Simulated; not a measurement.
# CaBr: a strain scan

This session takes CaBr and sets out to see how energy and stress answer to the strain pattern (0, 0, 1, 0, 0, 0).

Program: an electronic-structure code. Level of theory: DFT PBEsol, scalar-relativistic, plane waves, PAW. These are calculated values, not measurements.

## (1) The structure to begin with

It takes space group P-6m2 (No. 187, hexagonal). Conventional cell: a = 3.917 Å, b = 3.917 Å, c = 4.341 Å, α = 90.00°, β = 90.00°, γ = 120.00°. Ca (site symmetry -6m2) is surrounded by 6 Br at 3.13 Å. Br (site symmetry -6m2) is surrounded by 6 Ca at 3.13 Å.

Coordinates:

```xyz
2
Lattice="3.9170 0.0000 0.0000 -1.9585 3.3922 0.0000 0.0000 0.0000 4.3410" Properties=species:S:1:pos:R:3 pbc="T T T"
Ca    0.0000    0.0000    0.0000
Br    0.0000    2.2615    2.1705
```

It goes back to an entry of the Materials Project, which need not be the stable form.

No relaxation comes first: the listed cell is the starting point.

## (2) The reference cell

The reference gives a free energy of -4532.7777 eV, pressure -1.56 GPa, largest force 0.000 eV/Å and gap on the mesh none (metal). It was computed beforehand with the settings of the runs below.

## (3) Next: a strain scan

The cell is strained by ε times the Voigt pattern (0, 0, 1, 0, 0, 0) (xx, yy, zz, yz, xz, xy; engineering shear), with fractional coordinates fixed (clamped ions). The stress on the pattern is the sum of the stress components weighted by it, tension positive.

## (4) Point ε = -0.1500

input.yaml

```yaml
crystal:
  lattice:
    - [3.9170223818, 0.0, 0.0]
    - [-1.9585111909, 3.3922408898, 0.0]
    - [0.0, 0.0, 3.6898789]
  atoms:
    - { symbol: Ca, position: [0.0, 0.0, 0.0] }
    - { symbol: Br, position: [0.3333333333, 0.6666666667, 0.5] }
basis:
  ecutwfc: 420
kpoints:
  mp_grid: { grid: [15, 15, 12] }
hamiltonian:
  xc: pbesol
scf:
  occupations: { method: gaussian, width: 0.15 }
output:
  forces: true
  stress: true
  eigenvalues: true
```

What it wrote (excerpt; [...] marks lines left out):

```text
Warning: RAYON_NUM_THREADS=1 ignored (pool sized by the plan → 1); use --threads N
[...]
Pseudopotentials: kind: paw
Pseudopotential: Ca, paw, valence charge 10, recommended cutoff 420 eV (normal), Ca.paw
Pseudopotential: Br, paw, valence charge 7, recommended cutoff 420 eV (normal), Br.paw
Functional definition: PBEsol
[...]
Crystal: 2 atoms, lattice volume = 49.029 Å³
Basis set: ecut = 420 eV, 961 PW (Γ), exchange–correlation on 54×54×50 points (8 copies of the dense FFT grid, shifted against one another)
Bands: 13, of which v1, the nominal top of the filled ones, is band 9 counted from 1 (8 counted from 0)
Symmetry: 12 space group operations
Space group: P-6m2 (ITA 187), of the structure as read, at distance tolerance 3.7e-5 Å
k-points: 189 of 2700 (time reversal used)
[...]
SCF iter   1: F=—  HF=-4532.664690 eV  |F-HF|=—  |Δ(HF+E_count)|=         —  Δρ=4.05e-3  dr2=1.13e-2  ethr=1.77e-3  ⟨swp⟩=6.9  Hψ=16208  notcnv=0
[...]
SCF iter   6: F=-4532.661837 eV  HF=-4532.661837 eV  |F-HF|=3.34e-8  |Δ(HF+E_count)|=   9.66e-8  Δρ=9.15e-6  dr2=5.55e-8  ethr=5.88e-10  ⟨swp⟩=7.3  Hψ=14851  notcnv=0
[...]
SCF converged after 6 iterations
Free energy (F): -4532.661837 eV
[...]
E sigma→0 (E₀):  -4532.644389 eV
Entropy (-TS):   -0.034897 eV (-17.449 meV/atom)
Fermi energy:    9.713281 eV
[...]
--- Forces (eV/Å), atoms counted from 1 ---
  atom   1  Ca    -0.00000000     0.00000000     0.00000000
  atom   2  Br     0.00000000     0.00000000     0.00000000
[...]
--- Stress (GPa, compression-positive) ---
        1.217283       0.000000       0.000000
        0.000000       1.217283       0.000000
        0.000000       0.000000       6.897075
  P = ⅓ Tr σ = 3.1105 GPa (31.105 kbar)
--- Band table (eV; the first three rows and the last of 189) ---
  k-point 0: bands = ["-32.0472", "-13.1845", "-13.1508", "-13.1508", "-8.7506", "4.1316", "4.1316", "4.3439", "8.5681", "9.3072", "12.3785", "12.3785", "12.8237"]
[...]
```

It took 7.8 s on 1 thread of an x86-64 CPU, shared host; peak memory 0.48 GiB.

## (5) Point ε = 0.1125

input.yaml: that of step 4 with these lines changed.

```diff
@@ -4,3 +4,3 @@
     - [-1.9585111909, 3.3922408898, 0.0]
-    - [0.0, 0.0, 3.6898789]
+    - [0.0, 0.0, 4.829400325]
   atoms:
```

What it wrote (excerpt; [...] marks lines left out):

```text
[...]
SCF converged after 7 iterations
Free energy (F): -4532.630717 eV
[...]
E sigma→0 (E₀):  -4532.614807 eV
Entropy (-TS):   -0.031821 eV (-15.910 meV/atom)
Fermi energy:    6.493473 eV
[...]
--- Forces (eV/Å), atoms counted from 1 ---
  atom   1  Ca     0.00000000     0.00000000    -0.00000000
  atom   2  Br     0.00000000    -0.00000000    -0.00000000
[...]
--- Stress (GPa, compression-positive) ---
       -1.675125       0.000000       0.000000
        0.000000      -1.675125      -0.000000
        0.000000      -0.000000      -5.682147
  P = ⅓ Tr σ = -3.0108 GPa (-30.108 kbar)
--- Band table (eV; the first three rows and the last of 189) ---
  k-point 0: bands = ["-35.8869", "-16.9729", "-16.8964", "-16.8964", "-10.2628", "1.3500", "2.8786", "2.8786", "4.3438", "7.6209", "8.6628", "8.6628", "9.3499"]
[...]
```

Wall time 9.1 s (1 thread of an x86-64 CPU, shared host); peak memory 0.53 GiB.

## (6) ε = -0.0750

input.yaml: that of step 5 with these lines changed.

```diff
@@ -4,3 +4,3 @@
     - [-1.9585111909, 3.3922408898, 0.0]
-    - [0.0, 0.0, 4.829400325]
+    - [0.0, 0.0, 4.01545645]
   atoms:
```

What it wrote (excerpt; [...] marks lines left out):

```text
Warning: RAYON_NUM_THREADS=1 ignored (pool sized by the plan → 1); use --threads N
[...]
[... 4 set-up lines as earlier in the session ...]
[...]
Crystal: 2 atoms, lattice volume = 53.355 Å³
Basis set: ecut = 420 eV, 1057 PW (Γ), exchange–correlation on 54×54×54 points (8 copies of the dense FFT grid, shifted against one another)
Bands: 13, of which v1, the nominal top of the filled ones, is band 9 counted from 1 (8 counted from 0)
[... 1 set-up line as earlier in the session ...]
Space group: P-6m2 (ITA 187), of the structure as read, at distance tolerance 3.8e-5 Å
k-points: 189 of 2700 (time reversal used)
[...]
SCF iter   1: F=—  HF=-4532.773526 eV  |F-HF|=—  |Δ(HF+E_count)|=         —  Δρ=3.07e-3  dr2=5.25e-3  ethr=1.77e-3  ⟨swp⟩=6.6  Hψ=16095  notcnv=0
[...]
SCF iter   6: F=-4532.773003 eV  HF=-4532.773003 eV  |F-HF|=2.87e-8  |Δ(HF+E_count)|=   1.01e-7  Δρ=6.72e-6  dr2=4.01e-8  ethr=5.88e-10  ⟨swp⟩=7.2  Hψ=14845  notcnv=0
[...]
SCF converged after 6 iterations
Free energy (F): -4532.773003 eV
[...]
E sigma→0 (E₀):  -4532.755406 eV
Entropy (-TS):   -0.035194 eV (-17.597 meV/atom)
Fermi energy:    8.742293 eV
[...]
--- Forces (eV/Å), atoms counted from 1 ---
  atom   1  Ca    -0.00000000     0.00000000    -0.00000000
  atom   2  Br     0.00000000     0.00000000    -0.00000000
[...]
--- Stress (GPa, compression-positive) ---
       -0.919652      -0.000000      -0.000000
       -0.000000      -0.919652       0.000000
       -0.000000       0.000000       1.792767
  P = ⅓ Tr σ = -0.0155 GPa (-0.155 kbar)
--- Band table (eV; the first three rows and the last of 189) ---
  k-point 0: bands = ["-33.2558", "-14.4202", "-14.3110", "-14.3110", "-9.3448", "3.1465", "3.6349", "3.6349", "7.1746", "8.7293", "11.2074", "11.2074", "11.6295"]
[...]
```

Run time: 9.3 s. Hardware: 1 thread of an x86-64 CPU, shared host; peak memory 0.49 GiB.

## (7) ε = 0.0375

input.yaml: that of step 6 with these lines changed.

```diff
@@ -4,3 +4,3 @@
     - [-1.9585111909, 3.3922408898, 0.0]
-    - [0.0, 0.0, 4.01545645]
+    - [0.0, 0.0, 4.503822775]
   atoms:
```

What it wrote (excerpt; [...] marks lines left out):

```text
Warning: RAYON_NUM_THREADS=1 ignored (pool sized by the plan → 1); use --threads N
[...]
[... 4 set-up lines as earlier in the session ...]
[...]
Crystal: 2 atoms, lattice volume = 59.844 Å³
Basis set: ecut = 420 eV, 1179 PW (Γ), exchange–correlation on 54×54×64 points (8 copies of the dense FFT grid, shifted against one another)
Bands: 13, of which v1, the nominal top of the filled ones, is band 9 counted from 1 (8 counted from 0)
[... 1 set-up line as earlier in the session ...]
Space group: P-6m2 (ITA 187), of the structure as read, at distance tolerance 3.9e-5 Å
k-points: 189 of 2700 (time reversal used)
[...]
SCF iter   1: F=—  HF=-4532.747014 eV  |F-HF|=—  |Δ(HF+E_count)|=         —  Δρ=2.45e-3  dr2=2.54e-3  ethr=1.77e-3  ⟨swp⟩=6.3  Hψ=16043  notcnv=0
[...]
SCF iter   7: F=-4532.747556 eV  HF=-4532.747556 eV  |F-HF|=3.31e-9  |Δ(HF+E_count)|=   1.01e-7  Δρ=1.76e-6  dr2=4.12e-9  ethr=5.88e-10  ⟨swp⟩=6.4  Hψ=12725  notcnv=0
[...]
SCF converged after 7 iterations
Free energy (F): -4532.747556 eV
[...]
E sigma→0 (E₀):  -4532.730098 eV
Entropy (-TS):   -0.034915 eV (-17.458 meV/atom)
Fermi energy:    7.373547 eV
[...]
--- Forces (eV/Å), atoms counted from 1 ---
  atom   1  Ca    -0.00000000     0.00000000    -0.00000000
  atom   2  Br     0.00000000    -0.00000000     0.00000000
[...]
--- Stress (GPa, compression-positive) ---
       -1.717562      -0.000000      -0.000000
       -0.000000      -1.717562       0.000000
       -0.000000       0.000000      -2.970663
  P = ⅓ Tr σ = -2.1353 GPa (-21.353 kbar)
--- Band table (eV; the first three rows and the last of 189) ---
  k-point 0: bands = ["-34.8918", "-16.0204", "-15.9097", "-15.9097", "-9.9754", "1.9178", "3.1116", "3.1116", "5.3836", "8.0480", "9.6280", "9.6280", "10.1831"]
[...]
```

It took 10 s on 1 thread of an x86-64 CPU, shared host; peak memory 0.51 GiB.

## (8) Results of the scan

The scan, with free energies counted from the undisturbed cell:

| ε | ΔE (meV/atom) | stress on the pattern (GPa) | pressure (GPa) |
| --- | --- | --- | --- |
| -0.1500 | 57.9 | -6.90 | 3.1 |
| -0.0750 | 2.3 | -1.79 | 0.0 |
| 0.0000 | 0.0 | 1.44 | -1.6 |
| 0.0375 | 15.0 | 2.97 | -2.1 |
| 0.1125 | 73.5 | 5.68 | -3.0 |

## (9) Summary of results

| quantity | value |
| --- | --- |
| slope of the stress at ε = 0, from the points at -0.0750, 0 and 0.0375 | 42 GPa |

From the stress slope, C33 is about 42 GPa with the ions clamped; letting the atoms relax could not make it stiffer. The step is wide, so higher orders mix in. The reference stands under -1.6 GPa, so this is no zero-stress constant. The undisturbed cell stays the lowest of the sampled points. Spin polarisation is off in the runs that give these values; a magnetic solution could lie lower.
